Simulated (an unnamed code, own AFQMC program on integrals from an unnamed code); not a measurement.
# The oxygen atom (triplet): AFQMC on the coupled-cluster ladder, def2-TZVPP, part 2 of 2

unnamed code, Gaussian basis, and an in-house AFQMC program on its integrals; all values are calculated; def2-TZVPP, frozen cores. The steps go on from the part before.

## Step 13: CCSDTQ on UHF

in.yaml

```yaml
crystal:
  periodic: [false, false, false]
  atoms:
    - {symbol: O, position_ang: [0.000000, 0.000000, 0.000000]}
basis:
  gaussian: {orbitals: def2-TZVPP}
magnetization: {spin_polarized: true, initial_magnetization: 2}
correlation: {method: ccsdtq, electrons: outside_noble_gas}
```

Run with:

```
> dft run in.yaml --threads 1 --pin off --events-out ev --progress --plain --max-ram 24576MiB --backend cuda --devices 0, --max-vram 18GiB
```

Log:

```text
Functional definition: HF
  name "HF"
  cite "Fock, Z. Phys. 61, 126 (1930) doi:10.1007/BF01340294"
  parent pbe
  exchange = exact_x
  correlation = 0
288 factors; integrals over basis functions are off by at most 3.6e-8 eV
mean field evaluation 1: about -2035.5219 eV, gradient 8.7e0 eV
mean field evaluation 2: about -2035.5238 eV, gradient 8.7e0 eV
mean field evaluation 4: about -2035.8305 eV, gradient 8.7e-1 eV
mean field evaluation 8: about -2035.8369 eV, gradient 9.3e-5 eV
mean field evaluation 16: about -2035.8357 eV, gradient 3.0e-1 eV
mean field evaluation 32: about -2035.8369 eV, gradient 2.5e-6 eV
mean field evaluation 64: about -2035.8002 eV, gradient 2.9e0 eV
mean field -2035.83687159 eV, -74.8156250912 hartree, gradient 1.9e-6 eV, S^2 2.008227; 4 other end points of the search recorded, 0 dependent functions left out
1 core orbitals not correlated: weight in the atoms' cores, before any rotation towards them, 1.000 or more for the frozen orbitals, at most 0.000 for the correlated occupied ones
reference -2035.83687159 eV, -74.8156250912 hartree; 4, 2 occupied and 26, 28 virtual orbitals, 288 factors
second order -3.85499303 eV of doubles, -0.00000000 eV of singles
cycle   1  -4.20763055 eV  change   -3.5e-1 eV  update   3.2e-2
cycle   2  -4.38552109 eV  change   -1.8e-1 eV  update   1.3e-2
cycle   3  -4.39637240 eV  change   -1.1e-2 eV  update   4.9e-3
cycle   4  -4.39067784 eV  change    5.7e-3 eV  update   2.3e-3
cycle   5  -4.39512271 eV  change   -4.4e-3 eV  update   8.7e-4
cycle   6  -4.39433317 eV  change    7.9e-4 eV  update   3.0e-4
cycle   7  -4.39453374 eV  change   -2.0e-4 eV  update   8.9e-5
cycle   8  -4.39451638 eV  change    1.7e-5 eV  update   2.3e-5
cycle   9  -4.39450391 eV  change    1.2e-5 eV  update   7.5e-6
cycle  10  -4.39451011 eV  change   -6.2e-6 eV  update   1.9e-6
cycle  11  -4.39450991 eV  change    2.0e-7 eV  update   6.3e-7
cycle  12  -4.39450931 eV  change    6.0e-7 eV  update   1.6e-7
Total energy: -2040.23138090 eV, -74.9771203296 hartree
```

Run time: 12 s. Hardware: 1 × NVIDIA H100 80GB HBM3 with 1 thread of AMD EPYC 7R13 (Zen 3), shared host.

From the report: ⟨S²⟩ of the determinant 2.008 (pure triplet: 2.00); correlation -4.3945 eV; T1 0.006; largest double amplitude 0.05.

## Step 14: Phaseless AFQMC, CISD trial on UHF

It reads the integrals that the CCSD(T) run on this determinant wrote.

Run with:

```
> afqmc ham --method phaseless --trial cisd --walkers 4000 --populations 20 --least-time 60 --time-step 0.005 --steps-per-block 50 --equilibration-blocks 28 --max-blocks 4000 --target-error 9e-05 --factor-cut 1e-05 --start spin_pure --seed 8579 --release-times 0.24,0.5,1,1.5 --release-step 0.02 --release-every 3 --taylor-order 6
```

Log:

```text
orbitals 30  electrons 4 2  factors 200 of 200
reference energy -74.81562508 Eh
CCSD correlation -0.15827391 Eh in 9 cycles, weight of the determinant in the CISD state 0.9633
energy of the start -74.973823 Eh
 block  time / (1/Eh)  mean weight  energy / Eh
     1     0.250  0.9998  -74.974530
     2     0.500  1.0000  -74.975715
     3     0.750  0.9997  -74.976204
     4     1.000  1.0000  -74.976732
     5     1.250  0.9998  -74.976855
     6     1.500  0.9998  -74.976953
     7     1.750  0.9998  -74.977010
     8     2.000  1.0001  -74.976806
     9     2.250  0.9997  -74.976955
    10     2.500  1.0004  -74.976940
    11     2.750  0.9996  -74.977192
    12     3.000  1.0002  -74.977431
    13     3.250  0.9999  -74.977084
    14     3.500  0.9997  -74.977255
    15     3.750  1.0000  -74.977022
    16     4.000  1.0004  -74.977196
    17     4.250  0.9999  -74.977361
    18     4.500  1.0000  -74.977114
    19     4.750  0.9998  -74.977257
    20     5.000  1.0001  -74.977013
    21     5.250  0.9999  -74.976968
    22     5.500  1.0001  -74.977110
    23     5.750  0.9997  -74.977157
    24     6.000  0.9999  -74.977039
    25     6.250  1.0003  -74.977155
    26     6.500  1.0000  -74.977336
    27     6.750  1.0003  -74.976964
    28     7.000  1.0003  -74.977014
    29     7.250  1.0007  -74.977039
    30     7.500  0.9998  -74.977143
    31     7.750  1.0000  -74.977021
    32     8.000  1.0000  -74.977142
    33     8.250  1.0006  -74.976959
    34     8.500  0.9998  -74.976953
    35     8.750  0.9993  -74.976716
    36     9.000  0.9998  -74.976769
    37     9.250  0.9999  -74.977297
    38     9.500  0.9999  -74.976912
    39     9.750  0.9997  -74.977067
    40    10.000  0.9995  -74.977036
    41    10.250  1.0000  -74.977297
    42    10.500  0.9999  -74.977391
    43    10.750  1.0001  -74.976957
    44    11.000  0.9995  -74.977312
    45    11.250  0.9999  -74.977070
    46    11.500  0.9991  -74.977089
    47    11.750  1.0000  -74.977102
    48    12.000  1.0001  -74.977156
    49    12.250  1.0003  -74.977140
    50    12.500  0.9999  -74.977149
    51    12.750  0.9999  -74.977040
    52    13.000  1.0006  -74.976806
    53    13.250  1.0001  -74.976822
    54    13.500  0.9997  -74.976862
    55    13.750  0.9998  -74.976994
    56    14.000  0.9998  -74.976716
    57    14.250  0.9998  -74.976609
    58    14.500  0.9998  -74.976786
    59    14.750  1.0001  -74.976837
    60    15.000  0.9995  -74.977064
    61    15.250  0.9999  -74.976965
    62    15.500  1.0001  -74.976753
    63    15.750  1.0002  -74.977119
    64    16.000  1.0000  -74.977001
    65    16.250  1.0000  -74.976943
    66    16.500  0.9994  -74.977163
    67    16.750  1.0001  -74.977031
    68    17.000  0.9992  -74.977064
    69    17.250  1.0004  -74.976818
    70    17.500  0.9999  -74.977195
    71    17.750  0.9999  -74.976753
    72    18.000  1.0002  -74.973108
    73    18.250  0.9999  -74.977159
    74    18.500  1.0004  -74.977154
    75    18.750  0.9994  -74.977191
    76    19.000  1.0002  -74.977067
    77    19.250  0.9999  -74.977154
    78    19.500  1.0001  -74.976638
error from the spread of 20 populations
released: time / (1/Eh)  energy / Eh  error  mean overlap
  0.24  -74.977023  0.000036  0.9996
  0.50  -74.977064  0.000031  0.9971
  1.00  -74.977089  0.000026  0.9959
  1.50  -74.977035  0.000062  0.9947
energy -74.976931 +/- 0.000090 Eh
```

Energy -2040.2262 ± 0.0024 eV. Caveats: constraint bias not in the error.

## Step 15: Phaseless AFQMC, single-determinant trial on UHF

It reads the integrals that the CCSD(T) run on this determinant wrote.

Run with:

```
> afqmc ham --method phaseless --trial hf --walkers 4000 --populations 20 --least-time 40 --time-step 0.005 --steps-per-block 20 --equilibration-blocks 112 --max-blocks 4000 --target-error 0.00045 --factor-cut 1e-05 --start spin_pure --seed 7640 --taylor-order 6
```

Log:

```text
orbitals 30  electrons 4 2  factors 200 of 200
reference energy -74.81562508 Eh
CCSD correlation -0.15827391 Eh in 9 cycles, weight of the determinant in the CISD state 0.9633
energy of the start -74.815809 Eh
 block  time / (1/Eh)  mean weight  energy / Eh
     1     0.100  1.0014  -74.881512
     2     0.200  1.0013  -74.915265
     3     0.300  1.0014  -74.936017
     4     0.400  1.0011  -74.948217
     5     0.500  1.0008  -74.954720
     6     0.600  1.0006  -74.962691
     7     0.700  1.0006  -74.965050
     8     0.800  1.0006  -74.968608
     9     0.900  1.0002  -74.967131
    10     1.000  0.9994  -74.970351
    13     1.300  1.0000  -74.976826
    17     1.700  0.9999  -74.975632
    21     2.100  1.0000  -74.977036
    25     2.500  1.0004  -74.973736
    29     2.900  0.9997  -74.977684
    33     3.300  0.9999  -74.977833
    37     3.700  1.0001  -74.978636
    41     4.100  0.9997  -74.977534
    45     4.500  1.0002  -74.976110
    49     4.900  1.0003  -74.977722
    53     5.300  0.9998  -74.976425
    57     5.700  0.9998  -74.975259
    61     6.100  0.9995  -74.973284
    65     6.500  1.0003  -74.973430
    69     6.900  1.0000  -74.976475
    73     7.300  0.9999  -74.973336
    77     7.700  0.9998  -74.972686
    81     8.100  1.0002  -74.976445
    85     8.500  0.9993  -74.976710
    89     8.900  1.0001  -74.979828
    93     9.300  1.0004  -74.977470
    97     9.700  1.0003  -74.973869
   101    10.100  0.9995  -74.971174
   105    10.500  0.9995  -74.972071
   109    10.900  1.0000  -74.972623
   113    11.300  0.9999  -74.974105
   117    11.700  0.9995  -74.974947
   121    12.100  1.0003  -74.973371
   125    12.500  0.9997  -74.975594
   129    12.900  0.9999  -74.974710
   133    13.300  0.9994  -74.971914
   137    13.700  1.0005  -74.973890
   141    14.100  1.0002  -74.979075
   145    14.500  1.0000  -74.973675
   149    14.900  1.0004  -74.978793
   153    15.300  1.0002  -74.973076
   157    15.700  1.0002  -74.976199
   161    16.100  0.9997  -74.975072
   165    16.500  0.9997  -74.975422
   169    16.900  1.0002  -74.971770
   173    17.300  0.9995  -74.975107
   177    17.700  0.9998  -74.972540
   181    18.100  1.0002  -74.972427
   185    18.500  1.0004  -74.975531
   189    18.900  0.9997  -74.967932
error from the spread of 20 populations
energy -74.974082 +/- 0.000394 Eh
```

Hardware: 1 × NVIDIA H100 80GB HBM3 with 1 thread of AMD EPYC 7R13 (Zen 3), shared host.

Energy -2040.1487 ± 0.0107 eV. Caveats: constraint bias not in the error.

## Step 16: Free-projection AFQMC, CISD trial on UHF

It reads the integrals that the CCSD(T) run on this determinant wrote.

Run with:

```
> afqmc ham --method free --trial cisd --walkers 4000 --time-step 0.03 --max-blocks 4000 --target-error 0.00018 --factor-cut 1e-05 --seed 2907 --times 0,0.3,0.6,1.2,1.8,2.4,3.6,4.8,6 --taylor-order 8
```

Log:

```text
orbitals 30  electrons 4 2  factors 200 of 200
reference energy -74.81562508 Eh
CCSD correlation -0.15827391 Eh in 9 cycles, weight of the determinant in the CISD state 0.9633
repeat  energy at the last time / Eh  error
    10  -74.977275  0.000066
    20  -74.977121  0.000054
    30  -74.977105  0.000047
time / (1/Eh)  energy / Eh  error  mean overlap
  0.00  -74.973900  0.000006  1.0380
  0.30  -74.976640  0.000015  1.0350
  0.60  -74.976976  0.000015  1.0315
  1.20  -74.977076  0.000021  1.0304
  1.80  -74.977118  0.000022  1.0292
  2.40  -74.977122  0.000027  1.0257
  3.60  -74.977162  0.000036  1.0218
  4.80  -74.977147  0.000041  1.0125
  6.00  -74.977118  0.000047  1.0178
energy -74.977118 +/- 0.000047 Eh
```

Energy -2040.2313 ± 0.0013 eV. Caveats: remainder of the start not in the error.

## Step 17: All levels side by side

The full CI on restricted orbitals is not used as the yardstick for these unrestricted rows.

On the UHF determinant, counted from CCSDTQ (a yardstick, not exact):

| level | energy (eV) | from CCSDTQ (kcal/mol) | statistical error (kcal/mol) |
| --- | --- | --- | --- |
| HF | -2035.8369 | +101.34 |  |
| MP2 | -2039.6918 | +12.44 |  |
| CCSD | -2040.1437 | +2.02 |  |
| CCSD(T) | -2040.2212 | +0.24 |  |
| CCSDT(Q) | -2040.2314 | 0.00 |  |
| CCSDTQ | -2040.2314 | 0.00 |  |
| Phaseless AFQMC, CISD trial, step 0.005, 4000 walkers | -2040.2262 | +0.12 | 0.06 |
| Phaseless AFQMC, single-determinant trial, step 0.005, 4000 walkers | -2040.1487 | +1.91 | 0.25 |
| Free-projection AFQMC, CISD trial, step 0.03, 4000 walkers | -2040.2313 | 0.00 | 0.03 |

The functionals' totals stand on their own zeros and serve differences with other points: PBE -2041.117 eV; r2SCAN -2042.449 eV; PBE0 -2041.360 eV; B3LYP -2043.474 eV; wB97M-V -2042.954 eV; B2PLYP -2042.266 eV.

## Step 18: Outcome

What follows sums up all 2 parts.

| quantity | value |
| --- | --- |
| CCSD(T) on UHF from CCSDTQ | +0.24 kcal/mol |
| Phaseless AFQMC, CISD trial on UHF from CCSDTQ | +0.12 ± 0.06 kcal/mol |
| Phaseless AFQMC, single-determinant trial on UHF from CCSDTQ | +1.91 ± 0.25 kcal/mol |
| Free-projection AFQMC, CISD trial on UHF from CCSDTQ | 0.00 ± 0.03 kcal/mol |

What this shows: On UHF the phaseless walk with the CISD trial lies +0.12 kcal/mol from CCSDTQ, within three error bars. A single-determinant trial moves the result by +1.79 kcal/mol. Free projection has no constraint; at the last time it gives 0.00 ± 0.03 kcal/mol, and from a start that isn't spin pure other spins can mix in. Error bars are statistical and leave out the constraint, the time step and what remains of the start.
